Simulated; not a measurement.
# I: single points about a listed cell

A set of self-consistent runs on I under random distortions, further strains and shifts, swapped elements, distortions that keep the symmetry, other functionals, to map its energy surface near the listed cell.

Method: DFT PBE, scalar-relativistic, plane waves, PAW.

## 1. Starting point

It takes space group I4/mmm (No. 139, tetragonal). Conventional cell: a = 3.235 Å, b = 3.235 Å, c = 8.530 Å, α = 90.00°, β = 90.00°, γ = 90.00°. Around I (site symmetry 4/mmm) lie 4 I at 3.23 Å.

Coordinates:

```
CELL_PARAMETERS angstrom
-1.61746 1.61746 4.26481
1.61746 -1.61746 4.26481
1.61746 1.61746 -4.26481
ATOMIC_POSITIONS crystal
I 0.00000 0.00000 0.00000
```

The structure comes from the Materials Project (structure only).

## 2. Random moves and strain, cell strained

The change: strain xx, yy, zz, yz, xz, xy = +3.2, -0.7, +1.4, -1.3, -0.8, +0.2 %.

Input file input.yaml:

```yaml
crystal:
  lattice:
    - [-1.6990627056, 1.5469239505, 4.3150134508]
    - [1.6345788086, -1.6599413625, 4.3334201001]
    - [1.7048531981, 1.665731855, -4.3578760348]
  atoms:
    - { symbol: I, position: [0.0, 0.0, 0.0] }
basis:
  ecutwfc: 420
kpoints:
  mp_grid: { grid: [12, 12, 16] }
hamiltonian:
  xc: pbe
scf:
  occupations: { method: gaussian, width: 0.1 }
output:
  forces: true
  stress: true
  eigenvalues: true
  populations: true
```

Started as:

```bash
dft run input.yaml --threads 1 --pin off --max-ram 1331MiB --backend cpu --events-out ev --progress --plain --runs-dir out
```

What it wrote (excerpt; [...] marks lines left out):

```text
Warning: RAYON_NUM_THREADS=1 ignored (pool sized by the plan → 1); use --threads N
[...]
Pseudopotentials: kind: paw
Pseudopotential: I, paw, valence charge 17, recommended cutoff 420 eV (normal), I.paw
Functional definition: PBE
[...]
Crystal: 1 atoms, lattice volume = 46.381 Å³
Basis set: ecut = 420 eV, 911 PW (Γ), FFT grids on a1+a3, a2+a3, −a1−a2−a3, exchange–correlation on 48×48×72 points (8 copies of the dense FFT grid, shifted against one another)
Bands: 13, of which v1, the nominal top of the filled ones, is band 9 counted from 1 (8 counted from 0)
Symmetry: 2 space group operations
Space group: P-1 (ITA 2), of the structure as read, at distance tolerance 3.6e-5 Å
k-points: 1156 of 2304
[...]
SCF iter   1: F=—  HF=-7512.803675 eV  |F-HF|=—  |Δ(HF+E_count)|=         —  Δρ=7.84e-4  dr2=3.72e-4  ethr=1.77e-3  ⟨swp⟩=6.0  Hψ=100609  notcnv=0
[...]
SCF iter   6: F=-7512.803608 eV  HF=-7512.803608 eV  |F-HF|=6.44e-9  |Δ(HF+E_count)|=   2.87e-8  Δρ=4.32e-6  dr2=1.12e-8  ethr=2.18e-10  ⟨swp⟩=4.7  Hψ=73168  notcnv=0
[...]
SCF converged after 6 iterations
Free energy (F): -7512.803608 eV
[...]
E sigma→0 (E₀):  -7512.802336 eV
Entropy (-TS):   -0.002545 eV (-2.545 meV/atom)
Fermi energy:    4.340046 eV
[...]
--- Forces (eV/Å), atoms counted from 1 ---
  atom   1  I      0.00000000     0.00000000     0.00000000
[...]
--- Stress (GPa, compression-positive) ---
       -0.911398      -0.005845       0.020889
       -0.005845      -1.145066       0.042293
        0.020889       0.042292       0.140405
  P = ⅓ Tr σ = -0.6387 GPa (-6.387 kbar)
--- Band table (eV; the first three rows and the last of 1156) ---
  k-point 0: bands = ["-40.8307", "-40.8114", "-40.6221", "-40.5886", "-40.5425", "-9.1423", "2.2148", "4.8194", "5.5066", "8.7078", "11.7586", "12.4930", "16.6111"]
[...]
--- Löwdin populations: 1 site ---
  site symbol       q [e]
     0      I     16.9704
  spilling = 0.001740 (of n_electrons = 17.000000)
```

Run time: 74 s. Hardware: 1 thread of Arm Neoverse N1, shared host; peak memory 0.81 GiB.

By site:

| atom | Löwdin electrons |
| --- | --- |
| I1 | 16.97 |

## 3. A change within the space group

What differs from the listed cell: strain xx, yy, zz, yz, xz, xy = +1.9, +1.9, +7.9, +0.0, +0.0, +0.0 %.

Input file input.yaml:

```yaml
crystal:
  lattice:
    - [-1.6481553149, 1.6481553149, 4.6016425358]
    - [1.6481553149, -1.6481553149, 4.6016425358]
    - [1.6481553149, 1.6481553149, -4.6016425358]
  atoms:
    - { symbol: I, position: [0.0, 0.0, 0.0] }
basis:
  ecutwfc: 420
kpoints:
  mp_grid: { grid: [18, 18, 18] }
hamiltonian:
  xc: pbe
scf:
  occupations: { method: gaussian, width: 0.1 }
output:
  forces: true
  stress: true
  eigenvalues: true
  populations: true
```

Started as:

```bash
dft run input.yaml --threads 1 --pin off --max-ram 1331MiB --backend cpu --events-out ev --progress --plain --runs-dir out
```

What it wrote (excerpt; [...] marks lines left out):

```text
Warning: RAYON_NUM_THREADS=1 ignored (pool sized by the plan → 1); use --threads N
[...]
Pseudopotentials: kind: paw
Pseudopotential: I, paw, valence charge 17, recommended cutoff 420 eV (normal), I.paw
Functional definition: PBE
[...]
Crystal: 1 atoms, lattice volume = 50.000 Å³
Basis set: ecut = 420 eV, 987 PW (Γ), FFT grids on a1+a3, a2+a3, a3, exchange–correlation on 48×48×72 points (8 copies of the dense FFT grid, shifted against one another)
Bands: 13, of which v1, the nominal top of the filled ones, is band 9 counted from 1 (8 counted from 0)
Symmetry: 16 space group operations
Space group: I4/mmm (ITA 139), of the structure as read, at distance tolerance 3.7e-5 Å
k-points: 480 of 5832
[...]
SCF iter   1: F=—  HF=-7512.796396 eV  |F-HF|=—  |Δ(HF+E_count)|=         —  Δρ=5.58e-4  dr2=2.61e-4  ethr=1.77e-3  ⟨swp⟩=6.1  Hψ=41865  notcnv=0
[...]
SCF iter   6: F=-7512.796391 eV  HF=-7512.796391 eV  |F-HF|=1.87e-10  |Δ(HF+E_count)|=  7.79e-10  Δρ=1.66e-6  dr2=1.58e-9  ethr=3.05e-10  ⟨swp⟩=5.3  Hψ=33499  notcnv=0
[...]
SCF converged after 6 iterations
Free energy (F): -7512.796391 eV
[...]
E sigma→0 (E₀):  -7512.794472 eV
Entropy (-TS):   -0.003838 eV (-3.838 meV/atom)
Fermi energy:    3.500746 eV
[...]
--- Forces (eV/Å), atoms counted from 1 ---
  atom   1  I     -0.00000000     0.00000000     0.00000000
[...]
--- Stress (GPa, compression-positive) ---
       -1.468483       0.000000       0.000000
        0.000000      -1.468483       0.000000
        0.000000       0.000000       0.002969
  P = ⅓ Tr σ = -0.9780 GPa (-9.780 kbar)
--- Band table (eV; the first three rows and the last of 480) ---
  k-point 0: bands = ["-41.5512", "-41.5363", "-41.3287", "-41.3287", "-41.2663", "-9.7730", "1.3388", "4.3408", "4.3408", "7.8627", "11.0870", "11.4585", "16.0164"]
[...]
--- Löwdin populations: 1 site ---
  site symbol       q [e]
     0      I     16.9725
  spilling = 0.001616 (of n_electrons = 17.000000)
```

Wall time 35 s (1 thread of Arm Neoverse N1, shared host); peak memory 0.52 GiB.

Per atom:

| atom | Löwdin electrons |
| --- | --- |
| I1 | 16.97 |

## 4. A run with other settings

input.yaml: that of step 3 with these lines changed.

```diff
@@ -8,3 +8,3 @@
 basis:
-  ecutwfc: 420
+  ecutwfc: 30
 kpoints:
@@ -15,6 +15,6 @@
   occupations: { method: gaussian, width: 0.1 }
+  max_iter: 60
 output:
   forces: true
+  eigenvalues: true
   stress: true
-  eigenvalues: true
-  populations: true
```

Started as:

```bash
dft run input.yaml --threads 1 --pin off --max-ram 1331MiB --backend cpu --events-out ev --progress --plain --runs-dir out
```

What it wrote (excerpt; [...] marks lines left out):

```text
Warning: basis.ecutwfc = 30 eV is below the records' recommended 420 eV, and the density's cutoff is lower with it unless basis.ecutrho_ratio is high enough to keep the records' density cutoff: compare with a run at a higher cutoff
Warning: RAYON_NUM_THREADS=1 ignored (pool sized by the plan → 1); use --threads N
[...]
Pseudopotentials: kind: paw
Pseudopotential: I, paw, valence charge 17, recommended cutoff 420 eV (normal), I.paw
Functional definition: PBE
[...]
Crystal: 1 atoms, lattice volume = 50.000 Å³
Basis set: ecut = 30 eV, 25 PW (Γ), exchange–correlation on 20×20×20 points (8 copies of the dense FFT grid, shifted against one another)
Bands: 13, of which v1, the nominal top of the filled ones, is band 9 counted from 1 (8 counted from 0)
Symmetry: 16 space group operations
Space group: I4/mmm (ITA 139), of the structure as read, at distance tolerance 3.7e-5 Å
k-points: 480 of 5832
[...]
SCF iter   1: F=—  HF=-6941.048168 eV  |F-HF|=—  |Δ(HF+E_count)|=         —  Δρ=1.27e0  dr2=9.49e2  ethr=1.77e-3  ⟨swp⟩=1.0  Hψ=8990  notcnv=0
[...]
SCF iter   8: F=-6193.733959 eV  HF=-6193.733959 eV  |F-HF|=3.59e-8  |Δ(HF+E_count)|=   2.51e-7  Δρ=8.59e-6  dr2=2.63e-8  ethr=5.88e-10  ⟨swp⟩=2.7  Hψ=24212  notcnv=0
[...]
SCF converged after 8 iterations
Free energy (F): -6193.733959 eV
[...]
E sigma→0 (E₀):  -6193.730531 eV
Entropy (-TS):   -0.006856 eV (-6.856 meV/atom)
Fermi energy:    17.231793 eV
[...]
--- Forces (eV/Å), atoms counted from 1 ---
  atom   1  I      0.00000000     0.00000000    -0.00000000
[...]
--- Stress (GPa, compression-positive) ---
    -1310.179038       0.000000       0.000000
        0.000000   -1310.179038       0.000000
        0.000000       0.000000   -1399.254899
  P = ⅓ Tr σ = -1339.8710 GPa (-13398.710 kbar)
--- Band table (eV; the first three rows and the last of 480) ---
  k-point 0: bands = ["-63.1743", "-32.8732", "-27.2362", "-27.2362", "-0.1411", "4.1789", "7.8249", "12.6277", "12.6277", "21.8323", "22.3303", "24.0466", "28.4711"]
[...]
```

Wall time 3 s (1 thread of Arm Neoverse N1, shared host); peak memory 0.26 GiB.

## 5. Can this result be trusted?

The run converged and reported no error, with warnings (cutoff below recommended). It gives a pressure of -1340 GPa, far from the sound run.

The suspect setting: basis.ecutwfc is 30. The basis cutoff is far too low: the plane waves can't represent the orbitals near the cores. The potentials' recommended cutoff is 420 eV.

The way back: set basis.ecutwfc to 420.

| run | ending | energy change | pressure (GPa) | gap (eV) | force (eV/Å) | cycles | time |
| --- | --- | --- | --- | --- | --- | --- | --- |
| step 3 | converged | 0 | -1.0 | 0.00 | 0.00 | 6 | 35 s |
| altered | converged | +1319.06 eV/atom | -1339.9 | 0.00 | 0.00 | 8 | 3 s |

Changing the cutoff moves the energy by +1319.06 eV/atom, and the pressure goes from -1.0 to -1339.9 GPa. The lower cutoff gives the higher energy: the smaller basis describes the state less well. The log warns that the cutoff is under what these potentials recommend, so the shift is basis error. Cost: 8 SCF cycles against 6, 3 s against 35 s.

## 6. A distortion of lower symmetry

Against the listed cell: strain xx, yy, zz, yz, xz, xy = -1.3, -2.3, -3.3, +0.0, +0.0, +0.0 %.

Input file input.yaml:

```yaml
crystal:
  lattice:
    - [-1.5967687378, 1.5803839085, 4.1255193707]
    - [1.5967687378, -1.5803839085, 4.1255193707]
    - [1.5967687378, 1.5803839085, -4.1255193707]
  atoms:
    - { symbol: I, position: [0.0, 0.0, 0.0] }
basis:
  ecutwfc: 420
kpoints:
  mp_grid: { grid: [16, 16, 16] }
hamiltonian:
  xc: pbe
scf:
  occupations: { method: gaussian, width: 0.1 }
output:
  forces: true
  stress: true
  eigenvalues: true
```

Started as:

```bash
dft run input.yaml --threads 1 --pin off --max-ram 1331MiB --backend cpu --events-out ev --progress --plain --runs-dir out
```

What it wrote (excerpt; [...] marks lines left out):

```text
Warning: RAYON_NUM_THREADS=1 ignored (pool sized by the plan → 1); use --threads N
[...]
Pseudopotentials: kind: paw
Pseudopotential: I, paw, valence charge 17, recommended cutoff 420 eV (normal), I.paw
Functional definition: PBE
[...]
Crystal: 1 atoms, lattice volume = 41.643 Å³
Basis set: ecut = 420 eV, 801 PW (Γ), FFT grids on a1+a3, a2+a3, a3, exchange–correlation on 48×48×64 points (8 copies of the dense FFT grid, shifted against one another)
Bands: 13, of which v1, the nominal top of the filled ones, is band 9 counted from 1 (8 counted from 0)
Symmetry: 8 space group operations
Space group: Immm (ITA 71), of the structure as read, at distance tolerance 3.5e-5 Å
k-points: 621 of 4096
[...]
SCF iter   1: F=—  HF=-7512.801239 eV  |F-HF|=—  |Δ(HF+E_count)|=         —  Δρ=6.25e-4  dr2=1.41e-4  ethr=1.77e-3  ⟨swp⟩=6.1  Hψ=53483  notcnv=0
[...]
SCF iter   7: F=-7512.801291 eV  HF=-7512.801291 eV  |F-HF|=3.37e-8  |Δ(HF+E_count)|=   1.44e-7  Δρ=7.91e-6  dr2=3.05e-8  ethr=5.88e-10  ⟨swp⟩=6.7  Hψ=36244  notcnv=0
[...]
SCF converged after 7 iterations
Free energy (F): -7512.801291 eV
[...]
E sigma→0 (E₀):  -7512.800599 eV
Entropy (-TS):   -0.001384 eV (-1.384 meV/atom)
Fermi energy:    5.745995 eV
[...]
--- Forces (eV/Å), atoms counted from 1 ---
  atom   1  I      0.00000000     0.00000000     0.00000000
[...]
--- Stress (GPa, compression-positive) ---
        1.726727       0.000000       0.000000
        0.000000       2.388608       0.000000
        0.000000       0.000000       0.353279
  P = ⅓ Tr σ = 1.4895 GPa (14.895 kbar)
--- Band table (eV; the first three rows and the last of 621) ---
  k-point 0: bands = ["-39.6781", "-39.6505", "-39.4514", "-39.4459", "-39.3926", "-8.3255", "3.3412", "6.5910", "6.8037", "9.8860", "13.1460", "13.9830", "18.2317"]
[...]
```

It took 29 s on 1 thread of Arm Neoverse N1, shared host; peak memory 0.55 GiB.

## 7. A further run, with the input changed

input.yaml: that of step 6 with these lines changed.

```diff
@@ -10,3 +10,3 @@
 kpoints:
-  mp_grid: { grid: [16, 16, 16] }
+  mp_grid: { grid: [16, 16, 16], kspacing: 0.3 }
 hamiltonian:
@@ -15,5 +15,6 @@
   occupations: { method: gaussian, width: 0.1 }
+  max_iter: 75
 output:
   forces: true
+  eigenvalues: true
   stress: true
-  eigenvalues: true
```

Started as:

```bash
dft run input.yaml --threads 1 --pin off --max-ram 1331MiB --backend cpu --events-out ev --progress --plain --runs-dir out
```

What it wrote:

```text
Error: invalid value for `kpoints.mp_grid.kspacing`: mutually exclusive with `grid` — set one or the other
```

It took 0.06 s on 1 thread of Arm Neoverse N1, shared host; peak memory 0.07 GiB.

## 8. Why it ended so

The run ended at the input check. It says: «invalid value for `kpoints.mp_grid.kspacing`: mutually exclusive with `grid` — set one or the other»

Look at the input: kpoints.mp_grid.kspacing is 0.3. The k-point mesh is ill-defined.

What to do: delete kpoints.mp_grid.kspacing.

## 9. Another functional, on a distorted cell: r2SCAN

What differs from the listed cell: strain xx, yy, zz, yz, xz, xy = +3.8, +3.8, -2.2, +0.0, +0.0, +0.0 %.

Input file input.yaml:

```yaml
crystal:
  lattice:
    - [-1.6785634877, 1.6785634877, 4.1700439662]
    - [1.6785634877, -1.6785634877, 4.1700439662]
    - [1.6785634877, 1.6785634877, -4.1700439662]
  atoms:
    - { symbol: I, position: [0.0, 0.0, 0.0] }
basis:
  ecutwfc: 500
kpoints:
  mp_grid: { grid: [18, 18, 18] }
hamiltonian:
  xc: r2scan
scf:
  occupations: { method: gaussian, width: 0.1 }
output:
  forces: true
  stress: true
  eigenvalues: true
  populations: true
```

Started as:

```bash
dft run input.yaml --threads 1 --pin off --max-ram 1331MiB --backend cpu --events-out ev --progress --plain --runs-dir out
```

What it wrote (excerpt; [...] marks lines left out):

```text
Warning: RAYON_NUM_THREADS=1 ignored (pool sized by the plan → 1); use --threads N
[...]
Pseudopotentials: kind: paw
Pseudopotential: I, paw, valence charge 17, recommended cutoff 500 eV (meta_gga), I.paw
Functional definition: r2SCAN
[...]
Crystal: 1 atoms, lattice volume = 46.998 Å³
Basis set: ecut = 500 eV, 1211 PW (Γ), FFT grids on a1+a3, a2+a3, a3, exchange–correlation on 100×100×144 points (64 copies of the dense FFT grid, shifted against one another)
Bands: 13, of which v1, the nominal top of the filled ones, is band 9 counted from 1 (8 counted from 0)
Symmetry: 16 space group operations
Space group: I4/mmm (ITA 139), of the structure as read, at distance tolerance 3.6e-5 Å
k-points: 480 of 5832
[...]
SCF iter   1: F=—  HF=-7527.834099 eV  |F-HF|=—  |Δ(HF+E_count)|=         —  Δρ=2.17e-3  dr2=3.05e-3  dr2_τ=4.50e-4  ethr=1.77e-3  ⟨swp⟩=6.1  Hψ=42121  notcnv=0
[...]
SCF iter   6: F=-7527.834945 eV  HF=-7527.834945 eV  |F-HF|=4.04e-10  |Δ(HF+E_count)|=   6.95e-8  Δρ=1.20e-6  dr2=8.13e-10  dr2_τ=1.84e-11  ethr=2.93e-10  ⟨swp⟩=5.5  Hψ=31041  notcnv=0
[...]
SCF converged after 6 iterations
Free energy (F): -7527.834945 eV
[...]
E sigma→0 (E₀):  -7527.833077 eV
Entropy (-TS):   -0.003736 eV (-3.736 meV/atom)
Fermi energy:    3.731592 eV
[...]
--- Forces (eV/Å), atoms counted from 1 ---
  atom   1  I     -0.00000000     0.00000000     0.00000000
[...]
--- Stress (GPa, compression-positive) ---
       -3.268260      -0.000000      -0.000000
       -0.000000      -3.268260       0.000000
        0.000000      -0.000000      -0.441531
  P = ⅓ Tr σ = -2.3260 GPa (-23.260 kbar)
--- Band table (eV; the first three rows and the last of 480) ---
  k-point 0: bands = ["-42.2230", "-42.2090", "-42.0024", "-42.0024", "-41.9396", "-9.8095", "1.9981", "4.5680", "4.5680", "8.9795", "11.9552", "12.4686", "16.7622"]
[...]
--- Löwdin populations: 1 site ---
  site symbol       q [e]
     0      I     16.9755
  spilling = 0.001440 (of n_electrons = 17.000000)
```

Wall time 70 s (1 thread of Arm Neoverse N1, shared host); peak memory 0.66 GiB.

By site:

| atom | Löwdin electrons |
| --- | --- |
| I1 | 16.98 |

## 10. Substitution of an element, cell strained: I → Cl, first probe

What differs from the listed cell: Cl takes all sites of I, and lengths are scaled by 0.840 as a first guess of the size; strain xx, yy, zz, yz, xz, xy = +2.4, +2.4, +2.4, +0.0, +0.0, +0.0 %.

Input file input.yaml:

```yaml
crystal:
  lattice:
    - [-1.3917339876, 1.3917339876, 3.6696381503]
    - [1.3917339876, -1.3917339876, 3.6696381503]
    - [1.3917339876, 1.3917339876, -3.6696381503]
  atoms:
    - { symbol: Cl, position: [0.0, 0.0, 0.0] }
basis:
  ecutwfc: 420
kpoints:
  mp_grid: { grid: [8, 8, 8] }
hamiltonian:
  xc: pbe
scf:
  occupations: { method: gaussian, width: 0.1 }
output:
  forces: true
  stress: true
  eigenvalues: true
```

Started as:

```bash
dft run input.yaml --threads 1 --pin off --max-ram 1331MiB --backend cpu --events-out ev --progress --plain --runs-dir out
```

What it wrote (excerpt; [...] marks lines left out):

```text
Warning: RAYON_NUM_THREADS=1 ignored (pool sized by the plan → 1); use --threads N
[...]
Pseudopotentials: kind: paw
Pseudopotential: Cl, paw, valence charge 7, recommended cutoff 420 eV (normal), Cl.paw
Functional definition: PBE
[...]
Crystal: 1 atoms, lattice volume = 28.431 Å³
Basis set: ecut = 420 eV, 561 PW (Γ), FFT grids on a1+a3, a2+a3, a3, exchange–correlation on 40×40×60 points (8 copies of the dense FFT grid, shifted against one another)
Bands: 8, of which v1, the nominal top of the filled ones, is band 4 counted from 1 (3 counted from 0)
Symmetry: 16 space group operations
Space group: I4/mmm (ITA 139), of the structure as read, at distance tolerance 3.1e-5 Å
k-points: 59 of 512
[...]
SCF iter   1: F=—  HF=-1079.022000 eV  |F-HF|=—  |Δ(HF+E_count)|=         —  Δρ=2.57e-3  dr2=1.12e-3  ethr=1.77e-3  ⟨swp⟩=7.4  Hψ=3947  notcnv=0
[...]
SCF iter   6: F=-1079.021354 eV  HF=-1079.021354 eV  |F-HF|=4.77e-12  |Δ(HF+E_count)|=  1.52e-10  Δρ=1.76e-7  dr2=4.48e-12  ethr=8.72e-12  ⟨swp⟩=2.2  Hψ=1636  notcnv=0
[...]
SCF converged after 6 iterations
Free energy (F): -1079.021354 eV
[...]
E sigma→0 (E₀):  -1079.017941 eV
Entropy (-TS):   -0.006826 eV (-6.826 meV/atom)
Fermi energy:    0.587981 eV
[...]
--- Forces (eV/Å), atoms counted from 1 ---
  atom   1  Cl     0.00000000     0.00000000     0.00000000
[...]
--- Stress (GPa, compression-positive) ---
       -5.960433      -0.000000       0.000000
       -0.000000      -5.960433      -0.000000
        0.000000      -0.000000       0.636515
  P = ⅓ Tr σ = -3.7615 GPa (-37.615 kbar)
--- Band table (eV; the first three rows and the last of 59) ---
  k-point 0: bands = ["-14.6134", "-1.2622", "1.2618", "1.2618", "7.4398", "11.6175", "12.1297", "17.4008"]
[...]
```

It took 1.7 s on 1 thread of Arm Neoverse N1, shared host; peak memory 0.26 GiB.

[end of part 1 of 2]
